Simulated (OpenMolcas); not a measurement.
# Ru³⁺ among point charges: CASSCF and CASPT2 levels and susceptibility

How does a field of 5 point charges split the states of Ru³⁺, and what χT follows?

The numbers are computed with OpenMolcas 26.06 (state-averaged CASSCF and CASPT2, spin-orbit coupling by RASSI with atomic mean-field integrals), except any that are marked as measured or tabulated.

## (1) Starting point

* Species: Ru³⁺ (ruthenium, Z = 44, 41 electrons)
* Basis: ANO-RCC-VDZP [6s5p3d1f], 43 functions
* Scalar Hamiltonian: DKH2, point nucleus
* Inactive shells: 1s 2s 2p 3s 3p 3d 4s 4p
* Active space: 5 electrons in 5 orbitals (4d)
* Some configurations of this space: 4d⁵
* Orbitals: optimised for each spin and parity, averaged over all roots

Outer shells as boxes (Hund's rule):

4d5
```
4d [↑ ][↑ ][↑ ][↑ ][↑ ]
```

The ion sits among 5 point charges of -2 e arranged as a square pyramid (C4v), 2.24 Å from the ion, with the axial distance 2.666 Å.

Each step is its own input file, run in one work folder so that later steps find the files of earlier ones. Labels, J, g values, rates, χT and fits are worked out afterwards by a script from the matrices that RASSI stores.

## (2) One- and two-electron integrals

a.inp reads:

```
&GATEWAY
Coord
1

Ru 0.0 0.0 0.0
Basis=ANO-RCC-VDZP
Group=NoSym
NoMove
AngMom=0.0 0.0 0.0
AMFI
XField
5 Angstrom 0
2.240000 0.000000 0.000000 -2.000000
0.000000 2.240000 0.000000 -2.000000
-2.240000 0.000000 0.000000 -2.000000
0.000000 -2.240000 0.000000 -2.000000
0.000000 0.000000 2.665600 -2.000000
&SEWARD
```

Command:

```console
$ OMP_NUM_THREADS=1 MOLCAS_MEM=1689 MOLCAS_PROJECT=a pymolcas a.inp > a.log
```

Output:

```text
Basis set label: RU.ANO-RCC...6S5P3D1F.

      Electronic valence basis set:
      ------------------
      Associated Effective Charge  44.000000 au
      Associated Actual Charge     44.000000 au
      Nuclear Model: Point charge

      Shell  nPrim  nBasis  Cartesian Spherical Contaminant
         s      21       6        X
         p      18       5        X
         d      13       3                 X
         f       6       1                 X
                  Relativistic Douglas-Kroll-Hess integrals:
                    - DKH order of Hamiltonian: 2
                    - DKH order of Properties : 0
                  Atomic mean-field integrals
```

## (3) Reference wave functions, sextets, 1 root

a.inp reads:

```
&RASSCF
FileOrb=start.orb
Symmetry=1
Spin=6
nActEl=5 0 0
Inactive=18
Ras2=5
CIRoot=1 1 1
SDav=1
CIMx=300
Iter=120 100
PrWF=0.3
OrbListing=Nothing
MaxOrb=0
>>> COPY $Project.JobIph JOB001
```

start.orb holds the contracted functions of the basis, ordered by shell, or the orbitals of the step before.

Output, shortened:

```text
[...]
      Number of active orbitals                  5
[...]
      Spin quantum number                      2.5
[...]
      Active orbitals                            5
[...]
      Number of CSFs                             1
      Number of root(s) required                 1
[...]
      Convergence after  9 iterations
[...]
      Natural orbitals and occupation numbers for root  1
      sym 1:   1.000000   1.000000   1.000000   1.000000   1.000000
::    RASSCF root number  1 Total energy:  -4532.46656004
```

## (4) CASSCF: quartets, 24 roots

a.inp reads:

```
&RASSCF
FileOrb=start.orb
Symmetry=1
Spin=4
nActEl=5 0 0
Inactive=18
Ras2=5
CIRoot=24 24 1
SDav=24
CIMx=300
Iter=120 100
PrWF=0.3
OrbListing=Nothing
MaxOrb=0
>>> COPY $Project.JobIph JOB002
```

Command:

```console
$ OMP_NUM_THREADS=1 MOLCAS_MEM=1689 MOLCAS_PROJECT=a pymolcas a.inp > a.log
```

Output, shortened:

```text
[...]
      Number of active orbitals                  5
[...]
      Spin quantum number                      1.5
[...]
      Active orbitals                            5
[...]
      Number of CSFs                            24
      Number of root(s) required                24
[...]
      Convergence after  8 iterations
[...]
      Natural orbitals and occupation numbers for root  1
      sym 1:   1.029994   0.964528   1.006437   1.839442   0.159599
      Natural orbitals and occupation numbers for root  2
      sym 1:   1.029994   1.839442   0.964528   1.006437   0.159599
      Natural orbitals and occupation numbers for root  3
      sym 1:   1.000000   1.818029   1.000000   1.000000   0.181971
::    RASSCF root number  1 Total energy:  -4532.37220453
::    RASSCF root number  2 Total energy:  -4532.37220453
::    RASSCF root number  3 Total energy:  -4532.37198973
[...]
::    RASSCF root number 21 Total energy:  -4532.24181254
::    RASSCF root number 22 Total energy:  -4532.22922747
::    RASSCF root number 23 Total energy:  -4532.22922747
::    RASSCF root number 24 Total energy:  -4532.21503844
```

## (5) CASSCF: doublets, 75 roots

a.inp reads:

```
&RASSCF
FileOrb=start.orb
Symmetry=1
Spin=2
nActEl=5 0 0
Inactive=18
Ras2=5
CIRoot=75 75 1
SDav=75
CIMx=300
Iter=120 100
PrWF=0.3
OrbListing=Nothing
MaxOrb=0
>>> COPY $Project.JobIph JOB003
```

Output, shortened:

```text
[...]
      Number of active orbitals                  5
[...]
      Spin quantum number                      0.5
[...]
      Active orbitals                            5
[...]
      Number of CSFs                            75
      Number of root(s) required                75
[...]
      Convergence after  7 iterations
[...]
      Natural orbitals and occupation numbers for root  1
      sym 1:   0.157870   1.663818   1.663818   1.058170   0.456323
      Natural orbitals and occupation numbers for root  2
      sym 1:   1.149521   1.800269   1.042933   0.811177   0.196100
      Natural orbitals and occupation numbers for root  3
      sym 1:   0.196100   1.042933   1.800269   1.149521   0.811177
::    RASSCF root number  1 Total energy:  -4532.31470553
::    RASSCF root number  2 Total energy:  -4532.31401425
::    RASSCF root number  3 Total energy:  -4532.31401425
[...]
::    RASSCF root number 27 Total energy:  -4532.27421436
::    RASSCF root number 28 Total energy:  -4532.27040729
::    RASSCF root number 29 Total energy:  -4532.27040729
::    RASSCF root number 30 Total energy:  -4532.26475025
```

## (6) State interaction with spin-orbit coupling

a.inp reads:

```
&RASSI
NrOfJobIphs=3 1 24 75
1
1 2 3 4 5 6 7 8 9 10 11 12 13 14 15 16 17 18 19 20 21 22 23 24
1 2 3 4 5 6 7 8 9 10 11 12 13 14 15 16 17 18 19 20 21 22 23 24 25 26 27
28 29 30 31 32 33 34 35 36 37 38 39 40 41 42 43 44 45 46 47 48 49 50 51
52 53 54 55 56 57 58 59 60 61 62 63 64 65 66 67 68 69 70 71 72 73 74 75
IphNames
JOB001
JOB002
JOB003
EJob
SpinOrbit
DIPRint=1.0
SOCoupling=1000.0
Subsets=2
Property=9
'ANGMOM' 1 'ANGMOM' 2 'ANGMOM' 3 'MLTPL  1' 1 'MLTPL  1' 2 'MLTPL  1' 3
'AMFI' 1 'AMFI' 2 'AMFI' 3
SOProperty=3
'ANGMOM' 1 'ANGMOM' 2 'ANGMOM' 3
```

Command:

```console
$ OMP_NUM_THREADS=1 MOLCAS_MEM=1689 MOLCAS_PROJECT=a pymolcas a.inp > a.log
```

Output:

```text
SPIN-FREE ENERGIES:
  (Shifted by EMIN (a.u.) =      -4532.4665600363)

 SF State       Relative EMIN(au)   Rel lowest level(eV)    D:o, cm**(-1)      L_eff

     1             0.0000000000        0.0000000000              0.0000         0.0
     2             0.0943555053        2.5675441001          20708.6398         3.3
     3             0.0943555053        2.5675441001          20708.6398         3.3
     4             0.0945703036        2.5733890595          20755.7825         3.4
     5             0.1061880346        2.8895236235          23305.5797         3.4
     6             0.1112131725        3.0262645915          24408.4700         3.7
     7             0.1153387613        3.1385275826          25313.9321         3.1
     8             0.1153387613        3.1385275826          25313.9321         3.1
     9             0.1217709840        3.3135572800          26725.6418         3.9
    10             0.1218784865        3.3164825718          26749.2359         3.4
    11             0.1218784865        3.3164825718          26749.2359         3.4
    12             0.1220285208        3.3205652137          26782.1646         4.0
    13             0.1388885502        3.7793499850          30482.5134         2.8
    14             0.1426443536        3.8815506005          31306.8169         2.5
    15             0.1467858228        3.9942457197          32215.7643         2.1
    26             0.1518545056        4.1321716045          33328.2116         5.4
    27             0.1525457895        4.1509823978          33479.9309         5.4
    28             0.1525457895        4.1509823978          33479.9309         5.4
    29             0.1554921383        4.2311566342          34126.5797         5.4
    30             0.1557863544        4.2391626611          34191.1527         5.5
    16             0.1577670688        4.2930606468          34625.8693         2.2
    31             0.1609248057        4.3789870446          35318.9124         5.4
    32             0.1609248057        4.3789870446          35318.9124         5.4
    33             0.1622145479        4.4140827176          35601.9781         5.3
    34             0.1633171542        4.4440861623          35843.9722         4.6
    17             0.1643221472        4.4714334173          36064.5427         1.8
    18             0.1643221472        4.4714334173          36064.5427         1.8
    35             0.1645729770        4.4782588417          36119.5935         5.3
    36             0.1648940684        4.4869961854          36190.0649         4.6
    37             0.1648940684        4.4869961854          36190.0649         4.6
    38             0.1689917653        4.5985001988          37089.4054         5.8
    39             0.1714059068        4.6641923357          37619.2482         4.6
    40             0.1714059068        4.6641923357          37619.2482         4.6
    41             0.1753151216        4.7705674875          38477.2217         3.8
    42             0.1777370959        4.8364727666          39008.7836         4.5
    43             0.1777862319        4.8378098248          39019.5677         4.6
    44             0.1785451763        4.8584617536          39186.1367         3.9
    45             0.1785451763        4.8584617536          39186.1367         3.9
    46             0.1825055679        4.9662295005          40055.3422         3.9
    47             0.1875519038        5.1035472960          41162.8850         4.5
Eigenvalues of complex Hamiltonian:
   -----------------------------------
  (Shifted by EMIN (a.u.) =      -4532.4665600363)

 SO State       Relative EMIN(au)   Rel lowest level(eV)    D:o, cm**(-1)     J-value

     1            -0.0011744662        0.0000000000              0.0000         2.5
     2            -0.0011744662        0.0000000000              0.0000         2.5
     3            -0.0011398230        0.0009426916              7.6033         2.1
     4            -0.0011398230        0.0009426916              7.6033         2.1
     5            -0.0010726110        0.0027716216             22.3546         1.2
     6            -0.0010726110        0.0027716216             22.3546         1.2
     7             0.0891775966        2.4586048789          19829.9857         3.8
     8             0.0891775966        2.4586048789          19829.9857         3.8
     9             0.0893802441        2.4641192002          19874.4617         3.5
    10             0.0893802441        2.4641192002          19874.4617         3.5
    11             0.0909916669        2.5079682478          20228.1281         2.6
    12             0.0909916669        2.5079682478          20228.1281         2.6
    13             0.0937512141        2.5830593533          20833.7787         2.8
    14             0.0937512141        2.5830593533          20833.7787         2.8
    15             0.0953976738        2.6278618046          21195.1348         2.5
    16             0.0953976738        2.6278618046          21195.1348         2.5
    17             0.0967058707        2.6634596537          21482.2509         2.2
    18             0.0967058707        2.6634596537          21482.2509         2.2
    19             0.1045849662        2.8778607667          23211.5125         1.6
    20             0.1045849662        2.8778607667          23211.5125         1.6
    21             0.1058072739        2.9111214529          23479.7780         1.9
    22             0.1058072739        2.9111214529          23479.7780         1.9
    23             0.1089971077        2.9979212532          24179.8656         3.9
    24             0.1089971077        2.9979212532          24179.8656         3.9
    25             0.1099429943        3.0236601383          24387.4637         3.7
    26             0.1099429943        3.0236601383          24387.4637         3.7
    27             0.1113861451        3.0629302719          24704.1987         2.8
    28             0.1113861451        3.0629302719          24704.1987         2.8
    29             0.1140050310        3.1341937864          25278.9777         2.6
    30             0.1140050310        3.1341937864          25278.9777         2.6
    31             0.1157600459        3.1819501758          25664.1589         2.8
    32             0.1157600459        3.1819501758          25664.1589         2.8
    33             0.1179702233        3.2420921653          26149.2368         3.1
    34             0.1179702233        3.2420921653          26149.2368         3.1
    35             0.1187446978        3.2631666920          26319.2143         2.7
    36             0.1187446978        3.2631666920          26319.2143         2.7
    37             0.1194523784        3.2824236613          26474.5323         3.9
    38             0.1194523784        3.2824236613          26474.5323         3.9
    39             0.1202415658        3.3038985444          26647.7389         3.2
    40             0.1202415658        3.3038985444          26647.7389         3.2
    41             0.1206010433        3.3136804258          26726.6351         5.1
Weights of the five most important spin-orbit-free states for each spin-orbit state.

 SO State  Total energy (au)           Spin-free states, spin, and weights
 -------------------------------------------------------------------------------------------------------
    1        -0.001174       1 2.5  0.9908   16 1.5  0.0029    5 1.5  0.0025    2 1.5  0.0005    3 1.5  0.0005
    2        -0.001174       1 2.5  0.9908   16 1.5  0.0029    5 1.5  0.0025    3 1.5  0.0005    2 1.5  0.0005
    3        -0.001140       1 2.5  0.9912   16 1.5  0.0019    5 1.5  0.0017   17 1.5  0.0008   18 1.5  0.0008
    4        -0.001140       1 2.5  0.9912   16 1.5  0.0019    5 1.5  0.0017   17 1.5  0.0008   18 1.5  0.0008
    5        -0.001073       1 2.5  0.9920   17 1.5  0.0015   18 1.5  0.0015    3 1.5  0.0010    2 1.5  0.0010
    6        -0.001073       1 2.5  0.9920   18 1.5  0.0015   17 1.5  0.0015    2 1.5  0.0010    3 1.5  0.0010
    7         0.089178       4 1.5  0.4451    3 1.5  0.2615    2 1.5  0.2615   13 1.5  0.0047    5 1.5  0.0046
    8         0.089178       4 1.5  0.4451    3 1.5  0.2615    2 1.5  0.2615   13 1.5  0.0047    5 1.5  0.0046
    9         0.089380       4 1.5  0.4694    2 1.5  0.2272    3 1.5  0.2272    6 1.5  0.0265    5 1.5  0.0145
   10         0.089380       4 1.5  0.4694    2 1.5  0.2272    3 1.5  0.2272    6 1.5  0.0265    5 1.5  0.0145
   11         0.090992       3 1.5  0.4454    2 1.5  0.4454    4 1.5  0.0279    7 1.5  0.0245    8 1.5  0.0245
   12         0.090992       3 1.5  0.4454    2 1.5  0.4454    4 1.5  0.0279    8 1.5  0.0245    7 1.5  0.0245
```

Time for these steps: 34 s (1 thread of Intel Xeon Platinum 8375C at 2.90GHz (Ice Lake), shared host).

Spin-free states:

| state | degeneracy | E (cm-1) | free-ion L (%) |
| --- | --- | --- | --- |
| sextet | 1 | 0 | S (100) |
| quartet | 2 | 20709 | G (58) |
| quartet | 1 | 20756 | G (57) |
| quartet | 1 | 23306 | G (71) |
| quartet | 1 | 24408 | G (79) |
| quartet | 2 | 25314 | G (52) |
| quartet | 1 | 26726 | G (97) |
| quartet | 2 | 26749 | G (69) |
| quartet | 1 | 26782 | G (100) |
| quartet | 1 | 30483 | D (61) |
| quartet | 1 | 31307 | D (76) |
| quartet | 1 | 32216 | D (97) |
| doublet | 1 | 33328 | I (62) |
| doublet | 2 | 33480 | I (63) |
| doublet | 1 | 34127 | I (64) |
| doublet | 1 | 34191 | I (65) |
| quartet | 1 | 34626 | P (72) |
| doublet | 2 | 35319 | I (69) |
| doublet | 1 | 35602 | I (68) |
| doublet | 1 | 35844 | I (50) |
| quartet | 2 | 36065 | P (52) |
| doublet | 1 | 36120 | I (69) |
| doublet | 2 | 36190 | I (45) |
| doublet | 1 | 37089 | I (90) |

With spin-orbit coupling:

```
E (cm-1)  Degeneracy  2S+1               g
     0.0           2     6  2.00 6.00 6.00
     7.6           2     6  0.09 0.09 5.99
    22.4           2     6  0.09 0.09 9.99
   19830           2     4  1.38 5.59 5.59
   19874           2     4  1.77 1.77 3.65
   20228           2     4  1.58 1.58 6.84
   20834           2     4  1.57 3.21 3.21
   21195           2     4  0.23 0.23 4.65
   21482           2     4  1.21 1.21 1.45
   23212           2     4  0.04 0.04 5.36
   23480           2     4  1.68 3.30 3.30
   24180           2     4  2.51 4.92 4.92
   24387           2     4  0.57 0.57 6.78
   24704           2     4  0.57 0.57 8.39
   25279           2     4  0.45 0.45 3.89
   25664           2     4  1.04 1.04 1.74
   26149           2     4  0.46 0.46 6.56
   26319           2     4  2.00 2.09 2.09
   26475           2     4  1.94 4.49 4.49
   26648           2     4  0.03 0.03 4.39
   26727           2     4  1.84 6.70 6.70
   26736           2     4  0.15 0.15 6.37
   26866           2     4  0.29 0.29 5.21
   26908           2     4  2.23 3.67 3.67
```

The table of states holds 24 of 76 computed; the rest, higher up, is left out. Principal g values are given for doublets only; a zero marks a field direction without first-order Zeeman splitting.

Powder χT (cm³ K/mol): 3.09 at 2 K, 3.76 at 5 K, 4.11 at 10 K, 4.28 at 20 K, 4.35 at 50 K, 4.37 at 100 K, 4.37 at 150 K, 4.37 at 200 K, 4.37 at 250 K, 4.37 at 300 K.

Orbitals of the lowest block (energies include the constant potential of the surroundings):

| shell | space | energy (hartree) | mean occupation | ⟨r²⟩ (bohr²) |
| --- | --- | --- | --- | --- |
| 1s | inactive | -815.8031 | 2.000 | 0.00147 |
| 2s | inactive | -119.4015 | 2.000 | 0.0249 |
| 2p | inactive | -106.6535 | 6.000 | 0.0197 |
| 3s | inactive | -21.4855 | 2.000 | 0.183 |
| 3p | inactive | -17.1732 | 6.000 | 0.187 |
| 3d | inactive | -10.2153 | 10.000 | 0.175 |
| 4s | inactive | -2.4484 | 2.000 | 1.18 |
| 4p | inactive | -1.1297 | 6.000 | 1.42 |
| 4d | RAS2 |  | 5.000 | 2.54 |

(Part 1 of 2 ends here.)
